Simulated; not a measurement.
# C₂H₆ClNOW: single points with varied inputs

Aim: run C₂H₆ClNOW under a spread of inputs, and see what each costs and gives.

Program: an electronic-structure code, Gaussian basis. Level of theory: the settings change from run to run. These are calculated values, not measurements.

## Step 1: The relaxed structure

The geometry comes from an earlier relaxation with PBE0-D4 in a triple-zeta def2 set; it is a stationary point, not always the lowest conformer. W takes a core potential in def2 sets; no spin-orbit term is included.

SMILES `C[N]=[W]([CH3])(=[O])[Cl]`, 12 atoms, charge 0, spin multiplicity 1.

Atoms are counted from 1 here; the program's logs count them from 0.

Bond lengths: C1–N2 1.418 Å, C1–H7 1.095 Å, C1–H8 1.096 Å, C1–H9 1.095 Å, N2–W3 1.741 Å, W3–C4 2.111 Å, W3–O5 1.701 Å, W3–Cl6 2.288 Å, C4–H10 1.091 Å, C4–H11 1.095 Å, C4–H12 1.095 Å. Angles: N2–C1–H7 109.8°, N2–C1–H8 111.7°, N2–C1–H9 110.3°, H7–C1–H8 108.5°, H7–C1–H9 107.7°, H8–C1–H9 108.8°, C1–N2–W3 154.8°, N2–W3–C4 102.9°, N2–W3–O5 108.7°, N2–W3–Cl6 111.5°, C4–W3–O5 105.4°, C4–W3–Cl6 112.9°, O5–W3–Cl6 114.5°, W3–C4–H10 112.5°, W3–C4–H11 109.1°, W3–C4–H12 108.8°, H10–C4–H11 108.7°, H10–C4–H12 108.3° and more.

Geometry (Å):

```
C    -2.0532    0.6460   -0.6666
N    -0.8784    0.4109    0.0909
W     0.8132    0.5765    0.4666
C     1.5416   -1.3925    0.2456
O     1.5619    1.4766   -0.7681
Cl    1.1271    1.4099    2.5746
H    -2.5033   -0.3087   -0.9575
H    -1.8408    1.2215   -1.5744
H    -2.7887    1.1916   -0.0669
H     1.3403   -1.8034   -0.7451
H     2.6238   -1.3950    0.4125
H     1.0564   -2.0336    0.9885
```

## Step 2: MP2/def2-SVPD

Options: multiplicity 3.

Input file in.yaml:

```yaml
crystal:
  periodic: [false, false, false]
  atoms:
    - {symbol: C, position_ang: [-2.053213, 0.646048, -0.666620]}
    - {symbol: N, position_ang: [-0.878351, 0.410947, 0.090919]}
    - {symbol: W, position_ang: [0.813238, 0.576486, 0.466582]}
    - {symbol: C, position_ang: [1.541589, -1.392494, 0.245605]}
    - {symbol: O, position_ang: [1.561908, 1.476592, -0.768085]}
    - {symbol: Cl, position_ang: [1.127105, 1.409851, 2.574580]}
    - {symbol: H, position_ang: [-2.503312, -0.308662, -0.957529]}
    - {symbol: H, position_ang: [-1.840779, 1.221539, -1.574401]}
    - {symbol: H, position_ang: [-2.788678, 1.191640, -0.066936]}
    - {symbol: H, position_ang: [1.340277, -1.803385, -0.745116]}
    - {symbol: H, position_ang: [2.623795, -1.394975, 0.412455]}
    - {symbol: H, position_ang: [1.056410, -2.033606, 0.988544]}
basis:
  gaussian: {orbitals: def2-SVPD}
magnetization: {spin_polarized: true, initial_magnetization: 2}
hamiltonian: {xc: {name: HF}}
correlation: {method: mp2}
output: {forces: true}
```

Run with:

```sh
$ dft run in.yaml --threads 4 --pin off --events-out ev --progress --plain --max-ram 11315MiB
```

Log (excerpt; [...] marks lines left out):

```text
Functional definition: HF
  name "HF"
  cite "Fock, Z. Phys. 61, 126 (1930) doi:10.1007/BF01340294"
  parent pbe
[...]
1860 factors; integrals over basis functions are off by at most 1.2e-3 eV
[...]
mean field -19976.68901784 eV, -734.1297807196 hartree, gradient 6.6e-6 eV, S^2 2.027151; 9 other end points of the search recorded, 0 dependent functions left out
9 core orbitals not correlated: weight in the atoms' cores, before any rotation towards them, 1.000 or more for the frozen orbitals, at most 0.000 for the correlated occupied ones
reference -19976.68901784 eV, -734.1297807196 hartree; 24, 22 occupied and 160, 162 virtual orbitals, 1860 factors
second order -31.43015528 eV of doubles, -0.00000000 eV of singles
[...]
Total energy: -20008.11917312 eV, -735.2848176219 hartree
Atom 0 at    -2.053213     0.646048    -0.666620 Å, force    -0.491091    -0.871007     1.054449 eV/Å
Atom 1 at    -0.878351     0.410947     0.090919 Å, force    -6.953422    -0.311408    -2.469187 eV/Å
Atom 2 at     0.813238     0.576486     0.466582 Å, force     5.368379     0.314446     2.147166 eV/Å
Atom 3 at     1.541589    -1.392494     0.245605 Å, force     0.068225    -0.032167     0.050325 eV/Å
Atom 4 at     1.561908     1.476592    -0.768085 Å, force     1.228389     0.883509    -1.488682 eV/Å
Atom 5 at     1.127105     1.409851     2.574580 Å, force     0.315820     0.167833     1.088656 eV/Å
Atom 6 at    -2.503312    -0.308662    -0.957529 Å, force    -0.070879    -0.162313    -0.287234 eV/Å
Atom 7 at    -1.840779     1.221539    -1.574401 Å, force     0.388909     0.211091    -0.143844 eV/Å
Atom 8 at    -2.788678     1.191640    -0.066936 Å, force    -0.079509     0.313105     0.041464 eV/Å
Atom 9 at     1.340277    -1.803385    -0.745116 Å, force    -0.034634    -0.169668    -0.356736 eV/Å
Atom 10 at     2.623795    -1.394975     0.412455 Å, force     0.232154    -0.142182     0.122826 eV/Å
Atom 11 at     1.056410    -2.033606     0.988544 Å, force     0.027659    -0.201240     0.240798 eV/Å
Dipole moment:    -0.906427    -0.242700    -0.476009 e Å
```

Wall time 48 s (4 threads of Arm Neoverse V2, shared host); peak memory 1 GiB.

Largest force 7.385 eV/Å, dipole 5.05 D, ⟨S²⟩ 2.027.

## Step 3: B2GP-PLYP/def2-TZVPD

Set apart from the defaults: unrestricted orbitals, atoms shaken by 0.08 Å.

Input file in.yaml:

```yaml
crystal:
  periodic: [false, false, false]
  atoms:
    - {symbol: C, position_ang: [-1.865537, 0.697877, -0.685211]}
    - {symbol: N, position_ang: [-1.059293, 0.193430, 0.059696]}
    - {symbol: W, position_ang: [0.745304, 0.580480, 0.533125]}
    - {symbol: C, position_ang: [1.506678, -1.385352, 0.300975]}
    - {symbol: O, position_ang: [1.532007, 1.342929, -0.818293]}
    - {symbol: Cl, position_ang: [1.344475, 1.372461, 2.613750]}
    - {symbol: H, position_ang: [-2.406998, -0.290786, -0.971933]}
    - {symbol: H, position_ang: [-1.694475, 1.156351, -1.714996]}
    - {symbol: H, position_ang: [-2.774123, 1.104546, -0.019194]}
    - {symbol: H, position_ang: [1.326953, -1.785163, -0.686727]}
    - {symbol: H, position_ang: [2.553564, -1.360247, 0.325097]}
    - {symbol: H, position_ang: [1.090479, -2.111307, 1.070906]}
basis:
  gaussian: {orbitals: def2-TZVPD}
magnetization: {spin_polarized: true, initial_magnetization: 0}
hamiltonian: {xc: {name: B2GP-PLYP}}
output: {forces: true}
```

Same command.

Log (excerpt; [...] marks lines left out):

```text
Functional definition: B2GP-PLYP
  name "B2GP-PLYP"
  cite "Karton, Tarnopolsky, Lamère, Schatz & Martin, J. Phys. Chem. A 112, 12868 (2008) doi:10.1021/jp801805p"
  cite "Becke, Phys. Rev. A 38, 3098 (1988) doi:10.1103/PhysRevA.38.3098"
  cite "Lee, Yang & Parr, Phys. Rev. B 37, 785 (1988) doi:10.1103/PhysRevB.37.785"
[...]
2050 factors; integrals over basis functions are off by at most 9.7e-4 eV
[...]
mean field -20029.80268365 eV, -736.0816719361 hartree, gradient 2.5e-6 eV, S^2 0.384215; 6 other end points of the search recorded, 0 dependent functions left out
9 core orbitals not correlated: weight in the atoms' cores, before any rotation towards them, 1.000 or more for the frozen orbitals, at most 0.000 for the correlated occupied ones
reference -20029.80285463 eV, -736.0816782195 hartree; 23, 23 occupied and 262, 262 virtual orbitals, 2050 factors
[...]
Atom 2 at     0.745304     0.580480     0.533125 Å, force    -3.919791    -2.515942    -2.753956 eV/Å
Atom 3 at     1.506678    -1.385352     0.300975 Å, force    -1.366088    -0.867417     0.718543 eV/Å
Atom 4 at     1.532007     1.342929    -0.818293 Å, force    -1.087326    -0.167357     1.450046 eV/Å
Atom 5 at     1.344475     1.372461     2.613750 Å, force    -0.263058     0.020964    -0.296250 eV/Å
Atom 6 at    -2.406998    -0.290786    -0.971933 Å, force    -0.519929     1.184506    -0.736084 eV/Å
Atom 7 at    -1.694475     1.156351    -1.714996 Å, force     0.275889     0.291338     1.497159 eV/Å
Atom 8 at    -2.774123     1.104546    -0.019194 Å, force     1.469668     0.265522    -1.851283 eV/Å
Atom 9 at     1.326953    -1.785163    -0.686727 Å, force    -0.628471    -0.048592    -0.264236 eV/Å
Atom 10 at     2.553564    -1.360247     0.325097 Å, force     1.757401     0.131270     0.623065 eV/Å
Atom 11 at     1.090479    -2.111307     1.070906 Å, force     0.477898     0.989758    -0.891716 eV/Å
Dipole moment:    -0.142325    -0.246074    -0.012499 e Å
```

Run time: 2.4 min. Hardware: 4 threads of Arm Neoverse V2, shared host; peak memory 1.8 GiB.

Largest force 18.763 eV/Å, dipole 1.37 D, ⟨S²⟩ 0.384. The spin excess of 0.38 shows a contaminated determinant.

## Step 4: BHLYP/def2-mTZVPP

This run has high accuracy.

Input file in.yaml:

```yaml
crystal:
  periodic: [false, false, false]
  atoms:
    - {symbol: C, position_ang: [-2.053213, 0.646048, -0.666620]}
    - {symbol: N, position_ang: [-0.878351, 0.410947, 0.090919]}
    - {symbol: W, position_ang: [0.813238, 0.576486, 0.466582]}
    - {symbol: C, position_ang: [1.541589, -1.392494, 0.245605]}
    - {symbol: O, position_ang: [1.561908, 1.476592, -0.768085]}
    - {symbol: Cl, position_ang: [1.127105, 1.409851, 2.574580]}
    - {symbol: H, position_ang: [-2.503312, -0.308662, -0.957529]}
    - {symbol: H, position_ang: [-1.840779, 1.221539, -1.574401]}
    - {symbol: H, position_ang: [-2.788678, 1.191640, -0.066936]}
    - {symbol: H, position_ang: [1.340277, -1.803385, -0.745116]}
    - {symbol: H, position_ang: [2.623795, -1.394975, 0.412455]}
    - {symbol: H, position_ang: [1.056410, -2.033606, 0.988544]}
basis:
  gaussian: {orbitals: def2-mTZVPP}
hamiltonian: {xc: {name: BHLYP}}
accuracy: high
output: {forces: true}
```

Same command.

Log (excerpt; [...] marks lines left out):

```text
Functional definition: BHLYP
  name "BHLYP"
  cite "Becke, J. Chem. Phys. 98, 1372 (1993) doi:10.1063/1.464304"
  cite "Becke, Phys. Rev. A 38, 3098 (1988) doi:10.1103/PhysRevA.38.3098"
  cite "Lee, Yang & Parr, Phys. Rev. B 37, 785 (1988) doi:10.1103/PhysRevB.37.785"
[...]
3758 factors; integrals over basis functions are off by at most 2.3e-8 eV
[...]
mean field -20055.22305920 eV, -737.0158535072 hartree, gradient 5.9e-8 eV, S^2 0.000000; 0 other end points of the search recorded, 0 dependent functions left out
[...]
reference -20055.22309268 eV, -737.0158547376 hartree; 32, 32 occupied and 147, 147 virtual orbitals, 3758 factors
Total energy: -20055.22309268 eV, -737.0158547376 hartree
Atom 0 at    -2.053213     0.646048    -0.666620 Å, force    -0.280323     0.070711    -0.241784 eV/Å
Atom 1 at    -0.878351     0.410947     0.090919 Å, force     0.118748    -0.047534     0.108653 eV/Å
Atom 2 at     0.813238     0.576486     0.466582 Å, force    -0.317401     0.178266    -0.496808 eV/Å
Atom 3 at     1.541589    -1.392494     0.245605 Å, force     0.162166    -0.409356    -0.032600 eV/Å
Atom 4 at     1.561908     1.476592    -0.768085 Å, force     0.005904    -0.055571     0.024133 eV/Å
Atom 5 at     1.127105     1.409851     2.574580 Å, force     0.091016     0.141280     0.439991 eV/Å
Atom 6 at    -2.503312    -0.308662    -0.957529 Å, force     0.123340     0.239376     0.082352 eV/Å
Atom 7 at    -1.840779     1.221539    -1.574401 Å, force    -0.049710    -0.148494     0.242162 eV/Å
Atom 8 at    -2.788678     1.191640    -0.066936 Å, force     0.200340    -0.140443    -0.143704 eV/Å
Atom 9 at     1.340277    -1.803385    -0.745116 Å, force     0.063244     0.084622     0.243725 eV/Å
Atom 10 at     2.623795    -1.394975     0.412455 Å, force    -0.251383    -0.034632    -0.044199 eV/Å
Atom 11 at     1.056410    -2.033606     0.988544 Å, force     0.134060     0.121776    -0.181919 eV/Å
Dipole moment:    -0.393568    -0.408140    -0.052362 e Å
```

It took 15 s on 4 threads of Arm Neoverse V2, shared host; peak memory 1.1 GiB.

Largest force 0.616 eV/Å, dipole 2.73 D.

## Step 5: r2SCANh/def2-mTZVPP

Options: multiplicity 3, restricted open-shell orbitals, atoms shaken by 0.08 Å, relativity set to none.

Input file in.yaml:

```yaml
crystal:
  periodic: [false, false, false]
  atoms:
    - {symbol: C, position_ang: [-2.012645, 0.618393, -0.703648]}
    - {symbol: N, position_ang: [-0.827900, 0.455278, 0.108698]}
    - {symbol: W, position_ang: [0.773642, 0.609630, 0.446881]}
    - {symbol: C, position_ang: [1.510600, -1.378599, 0.199449]}
    - {symbol: O, position_ang: [1.548295, 1.557185, -0.913702]}
    - {symbol: Cl, position_ang: [1.255648, 1.456635, 2.740800]}
    - {symbol: H, position_ang: [-2.469605, -0.321917, -1.036383]}
    - {symbol: H, position_ang: [-1.782478, 1.372921, -1.592740]}
    - {symbol: H, position_ang: [-2.872167, 1.208618, -0.072740]}
    - {symbol: H, position_ang: [1.440332, -1.879671, -0.779587]}
    - {symbol: H, position_ang: [2.591278, -1.525254, 0.419308]}
    - {symbol: H, position_ang: [1.223186, -1.990959, 1.057229]}
basis:
  gaussian: {orbitals: def2-mTZVPP}
magnetization: {spin_polarized: false, initial_magnetization: 2}
hamiltonian: {xc: {name: r2SCANh}, pseudopotentials: {relativity: none}}
output: {forces: true}
```

Same command.

Log (excerpt; [...] marks lines left out):

```text
Functional definition: r2SCANh
  name "r2SCANh"
  cite "Bursch, Neugebauer, Ehlert & Grimme, J. Chem. Phys. 156, 134105 (2022) doi:10.1063/5.0086040"
  cite "Furness, Kaplan, Ning, Perdew & Sun, J. Phys. Chem. Lett. 11, 8208 (2020) doi:10.1021/acs.jpclett.0c02405"
  cite "Furness, Kaplan, Ning, Perdew & Sun, J. Phys. Chem. Lett. 11, 9248 (2020) doi:10.1021/acs.jpclett.0c03077"
  parent r2scan
[...]
1723 factors; integrals over basis functions are off by at most 1.2e-3 eV
[...]
mean field -20054.16537019 eV, -736.9769841529 hartree, gradient 2.6e-5 eV, S^2 2.000000; 11 other end points of the search recorded, 0 dependent functions left out
[...]
reference -20054.16538235 eV, -736.9769845998 hartree; 33, 31 occupied and 146, 148 virtual orbitals, 1723 factors
Total energy: -20054.16538235 eV, -736.9769845998 hartree
[...]
Atom 2 at     0.773642     0.609630     0.446881 Å, force     8.857925     1.364458     3.550166 eV/Å
Atom 3 at     1.510600    -1.378599     0.199449 Å, force     1.141172    -0.615292     0.567002 eV/Å
Atom 4 at     1.548295     1.557185    -0.913702 Å, force    -0.047033     0.012194    -0.153899 eV/Å
Atom 5 at     1.255648     1.456635     2.740800 Å, force    -0.180234    -0.686782    -1.271770 eV/Å
Atom 6 at    -2.469605    -0.321917    -1.036383 Å, force     0.469489     0.179175    -0.061310 eV/Å
Atom 7 at    -1.782478     1.372921    -1.592740 Å, force    -0.292563    -1.779803     1.674313 eV/Å
Atom 8 at    -2.872167     1.208618    -0.072740 Å, force     2.030147    -1.411678    -1.331048 eV/Å
Atom 9 at     1.440332    -1.879671    -0.779587 Å, force    -0.665285     0.091482     0.398177 eV/Å
Atom 10 at     2.591278    -1.525254     0.419308 Å, force     0.045563     1.139322    -0.263602 eV/Å
Atom 11 at     1.223186    -1.990959     1.057229 Å, force    -0.982044    -0.465144    -0.352013 eV/Å
Dipole moment:    -0.771661    -0.293095    -0.537782 e Å
```

Wall time 52 s (4 threads of Arm Neoverse V2, shared host); peak memory 0.8 GiB.

Largest force 9.640 eV/Å, dipole 4.73 D.

## Step 6: PBE0-DH/def2-TZVPP

Options: a point charge of 0.50 e beside it, the search for lower states set to full.

Input file in.yaml:

```yaml
crystal:
  periodic: [false, false, false]
  atoms:
    - {symbol: C, position_ang: [-2.053213, 0.646048, -0.666620]}
    - {symbol: N, position_ang: [-0.878351, 0.410947, 0.090919]}
    - {symbol: W, position_ang: [0.813238, 0.576486, 0.466582]}
    - {symbol: C, position_ang: [1.541589, -1.392494, 0.245605]}
    - {symbol: O, position_ang: [1.561908, 1.476592, -0.768085]}
    - {symbol: Cl, position_ang: [1.127105, 1.409851, 2.574580]}
    - {symbol: H, position_ang: [-2.503312, -0.308662, -0.957529]}
    - {symbol: H, position_ang: [-1.840779, 1.221539, -1.574401]}
    - {symbol: H, position_ang: [-2.788678, 1.191640, -0.066936]}
    - {symbol: H, position_ang: [1.340277, -1.803385, -0.745116]}
    - {symbol: H, position_ang: [2.623795, -1.394975, 0.412455]}
    - {symbol: H, position_ang: [1.056410, -2.033606, 0.988544]}
basis:
  gaussian: {orbitals: def2-TZVPP, point_charges: [{charge: 0.50, position_ang: [6.977, -0.670, 0.231]}]}
hamiltonian: {xc: {name: PBE0-DH}}
scf: {lower_state_search: full}
output: {forces: true}
```

Same command.

Log (excerpt; [...] marks lines left out):

```text
Functional definition: PBE0-DH
  name "PBE0-DH"
  cite "Brémond & Adamo, J. Chem. Phys. 135, 024106 (2011) doi:10.1063/1.3604569"
  cite "Perdew, Burke & Ernzerhof, Phys. Rev. Lett. 77, 3865 (1996) doi:10.1103/PhysRevLett.77.3865"
[...]
1868 factors; integrals over basis functions are off by at most 1.0e-3 eV
[...]
mean field -20045.13492675 eV, -736.6451214775 hartree, gradient 7.4e-6 eV, S^2 0.000000; 3 other end points of the search recorded, 0 dependent functions left out
9 core orbitals not correlated: weight in the atoms' cores, before any rotation towards them, 1.000 or more for the frozen orbitals, at most 0.000 for the correlated occupied ones
reference -20045.13495067 eV, -736.6451223565 hartree; 23, 23 occupied and 274, 274 virtual orbitals, 1868 factors
second order -51.72480247 eV of doubles, -0.00000000 eV of singles
[...]
Atom 2 at     0.813238     0.576486     0.466582 Å, force    -0.314949     0.127968    -0.085149 eV/Å
Atom 3 at     1.541589    -1.392494     0.245605 Å, force     0.029754    -0.113792    -0.026494 eV/Å
Atom 4 at     1.561908     1.476592    -0.768085 Å, force    -0.024842    -0.119834     0.145507 eV/Å
Atom 5 at     1.127105     1.409851     2.574580 Å, force     0.015306    -0.035484    -0.092752 eV/Å
Atom 6 at    -2.503312    -0.308662    -0.957529 Å, force     0.088262     0.142457     0.058097 eV/Å
Atom 7 at    -1.840779     1.221539    -1.574401 Å, force    -0.009334    -0.092798     0.155604 eV/Å
Atom 8 at    -2.788678     1.191640    -0.066936 Å, force     0.134529    -0.089819    -0.081550 eV/Å
Atom 9 at     1.340277    -1.803385    -0.745116 Å, force     0.024959     0.046120     0.127003 eV/Å
Atom 10 at     2.623795    -1.394975     0.412455 Å, force    -0.130224    -0.029095    -0.005483 eV/Å
Atom 11 at     1.056410    -2.033606     0.988544 Å, force     0.082354     0.079140    -0.097742 eV/Å
Dipole moment:    -0.524972    -0.352557    -0.077030 e Å
```

It took 46 s on 4 threads of Arm Neoverse V2, shared host; peak memory 1.1 GiB.

Largest force 0.350 eV/Å, dipole 3.06 D.

## Step 7: B3LYP5/def2-mTZVPP

This run has coordinates scaled by 0.92.

Input file in.yaml:

```yaml
crystal:
  periodic: [false, false, false]
  atoms:
    - {symbol: C, position_ang: [-1.888956, 0.594364, -0.613290]}
    - {symbol: N, position_ang: [-0.808083, 0.378071, 0.083646]}
    - {symbol: W, position_ang: [0.748179, 0.530367, 0.429255]}
    - {symbol: C, position_ang: [1.418262, -1.281094, 0.225957]}
    - {symbol: O, position_ang: [1.436956, 1.358465, -0.706638]}
    - {symbol: Cl, position_ang: [1.036936, 1.297063, 2.368614]}
    - {symbol: H, position_ang: [-2.303047, -0.283969, -0.880926]}
    - {symbol: H, position_ang: [-1.693517, 1.123816, -1.448449]}
    - {symbol: H, position_ang: [-2.565583, 1.096309, -0.061581]}
    - {symbol: H, position_ang: [1.233055, -1.659114, -0.685507]}
    - {symbol: H, position_ang: [2.413892, -1.283377, 0.379459]}
    - {symbol: H, position_ang: [0.971897, -1.870918, 0.909461]}
basis:
  gaussian: {orbitals: def2-mTZVPP}
hamiltonian: {xc: {name: B3LYP5}}
output: {forces: true}
```

Same command.

Log (excerpt; [...] marks lines left out):

```text
Functional definition: B3LYP5
  name "B3LYP5"
  cite "Stephens, Devlin, Chabalowski & Frisch, J. Phys. Chem. 98, 11623 (1994) doi:10.1021/j100096a001"
  cite "Becke, Phys. Rev. A 38, 3098 (1988) doi:10.1103/PhysRevA.38.3098"
  cite "Lee, Yang & Parr, Phys. Rev. B 37, 785 (1988) doi:10.1103/PhysRevB.37.785"
  cite "Vosko, Wilk & Nusair, Can. J. Phys. 58, 1200 (1980) doi:10.1139/p80-159"
[...]
1710 factors; integrals over basis functions are off by at most 1.3e-3 eV
[...]
mean field -20053.58819704 eV, -736.9557734309 hartree, gradient 3.2e-5 eV, S^2 0.000000; 0 other end points of the search recorded, 0 dependent functions left out
[...]
reference -20053.58848685 eV, -736.9557840814 hartree; 32, 32 occupied and 147, 147 virtual orbitals, 1710 factors
Total energy: -20053.58848685 eV, -736.9557840814 hartree
[...]
Atom 2 at     0.748179     0.530367     0.429255 Å, force     3.955930    -4.075618     8.119447 eV/Å
Atom 3 at     1.418262    -1.281094     0.225957 Å, force     0.304758    -0.818216    -0.149930 eV/Å
Atom 4 at     1.436956     1.358465    -0.706638 Å, force     5.824577     7.449894   -10.237365 eV/Å
Atom 5 at     1.036936     1.297063     2.368614 Å, force     0.854626     2.349041     5.807623 eV/Å
Atom 6 at    -2.303047    -0.283969    -0.880926 Å, force    -1.806233    -3.220494    -1.154092 eV/Å
Atom 7 at    -1.693517     1.123816    -1.448449 Å, force     0.506056     2.028411    -3.283442 eV/Å
Atom 8 at    -2.565583     1.096309    -0.061581 Å, force    -2.802559     1.914216     1.889518 eV/Å
Atom 9 at     1.233055    -1.659114    -0.685507 Å, force    -0.626482    -1.585171    -3.419739 eV/Å
Atom 10 at     2.413892    -1.283377     0.379459 Å, force     3.715807    -0.116636     0.533124 eV/Å
Atom 11 at     0.971897    -1.870918     0.909461 Å, force    -1.608798    -2.293237     2.483171 eV/Å
Dipole moment:    -0.315708    -0.320168    -0.035768 e Å
```

It took 4.6 s on 4 threads of Arm Neoverse V2, shared host.

Largest force 13.937 eV/Å, dipole 2.17 D.

(Continued in part 2 of 2.)
